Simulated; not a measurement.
**InH3 (singlet): inputs that go wrong**

2 inputs are run for InH3 (singlet) as typed; the log has to tell whether the result can be used and what must change.

Computed with an electronic-structure code, Gaussian basis. Level: the settings change from run to run.

21 further runs of the same task are left out: 7 for a known fault of the program, 6 that didn't finish, 8 set aside as unsound or not needed.

## Step 1: What is computed

The geometry is a PBE0/def2-TZVP stationary point (not a proven minimum) of the parent state, kept for this charge and spin. No spin-orbit coupling is included. Elements past krypton take def2 core potentials.

4 atoms, charge 0, spin multiplicity 1.

Atoms are counted from 1 here; the program's logs count them from 0.

Bond lengths: In1–H2 1.760 Å, H3–H4 0.769 Å.

Geometry (Å):

```
In    0.0000    0.0170   -0.0385
H     0.0000   -1.7263   -0.2766
H     0.3845   -0.1070    2.3287
H    -0.3845   -0.1070    2.3287
```

## Step 2: Attempt 1

The input, in.yaml:

```yaml
crystal:
  periodic: [false, false, false]
  atoms:
    - {symbol: In, position_ang: [0.000000, 0.017034, -0.038458]}
    - {symbol: H, position_ang: [0.000000, -1.726316, -0.276632]}
    - {symbol: H, position_ang: [0.384545, -0.107040, 2.328746]}
    - {symbol: H, position_ang: [-0.384545, -0.107040, 2.328746]}
basis:
  gaussian: {orbitals: def2-SVP}
magnetization: {spin_polarized: false}
correlation: {method: ccsd(t), electrons: valence}
output: {forces: true}
```

The run is started by

```
$ dft run in.yaml --threads 1 --pin off --events-out ev --progress --plain --max-ram 2393MiB
```

Output:

```text
Error: YAML parse error: error: line 11 column 23: unknown variant `ccsd(t)`, expected one of mp2, rpa, ccsd, ccsd_t, bccd, bccd_t, ccsdt, ccsdt_q, ccsdt_q_b, ccsdtq, fci, sc_nevpt2, fic_nevpt4_sd, fic_mrcisd_q, fic_mrcisd_q_relaxed
  --> <input>:11:23
   |
 9 |   gaussian: {orbitals: def2-SVP}
10 | magnetization: {spin_polarized: false}
11 | correlation: {method: ccsd(t), electrons: valence}
   |                       ^ unknown variant `ccsd(t)`, expected one of mp2, rpa, ccsd, ccsd_t, bccd, bccd_t, ccsdt, ccsdt_q, ccsdt_q_b, ccsdtq, fci, sc_nevpt2, fic_nevpt4_sd, fic_mrcisd_q, fic_mrcisd_q_relaxed
12 | output: {forces: true}
   |
```

Run time: 0.03 s. Hardware: 1 thread of Arm Neoverse V2, shared host.

What is wrong: The run was refused. The method's name isn't one that the program knows. To mend it, name one from the list in the message.

## Step 3: Attempt 2

The input, in.yaml:

```yaml
crystal:
  periodic: [false, false, false]
  atoms:
    - {symbol: In, position_ang: [0.000000, 0.017034, -0.038458]}
    - {symbol: H, position_ang: [0.000000, -1.726316, -0.276632]}
    - {symbol: H, position_ang: [0.384545, -0.107040, 2.328746]}
    - {symbol: H, position_ang: [-0.384545, -0.107040, 2.328746]}
basis:
  gaussian: {orbitals: def2-mTZVP}
correlation: {method: fic_mrcisd_q, electrons: valence, active_space: {window: {electrons: 2, orbitals: 2}, states: [{multiplicity: 1, irrep: 12, weights: [1]}]}}
accuracy: high
```

Launched as before.

Output:

```text
Functional definition: HF
  name "HF"
  cite "Fock, Z. Phys. 61, 126 (1930) doi:10.1007/BF01340294"
  parent pbe
  exchange = exact_x
  correlation = 0
the irreps are read with x along [-0.000, 1.000, 0.000], y along [0.000, 0.000, -1.000] and z along [-1.000, -0.000, -0.000] of the geometry given
985 factors; integrals over basis functions are off by at most 3.4e-9 eV
mean field evaluation 1: about -5193.7014 eV, gradient 8.7e0 eV
mean field evaluation 2: about -5193.7020 eV, gradient 8.7e0 eV
mean field evaluation 4: about -5194.1920 eV, gradient 5.3e-1 eV
mean field evaluation 8: about -5194.1944 eV, gradient 8.8e-4 eV
mean field -5194.19438879 eV, -190.8831230366 hartree, gradient 8.4e-8 eV, S^2 0.000000; 0 other end points of the search recorded, 0 dependent functions left out; unrestricted orbitals would lower it
reference -5194.19438879 eV, -190.8831230366 hartree; 12, 12 occupied and 33, 33 virtual orbitals, 985 factors
Error: the irrep 12 is not accepted for these orbitals, which take A', A'', or 1 to 2
```

Run time: 0.84 s. Hardware: 1 thread of Arm Neoverse V2, shared host.

Diagnosis: The run stopped with an error. The symmetry label isn't in the molecule's group. Cure: name an irrep that the log lists.

## Step 4: Summary

```tsv
attempt	level	ended	cause	time
1	'ccsd(t)'/def2-SVP	refused	the method's name isn't one that the program knows	0.03 s
2	MRCISD+Q(2,2)/def2-mTZVP	stopped by an error	the symmetry label isn't in the molecule's group	0.84 s
```

1 refused, 1 stopped by an error.
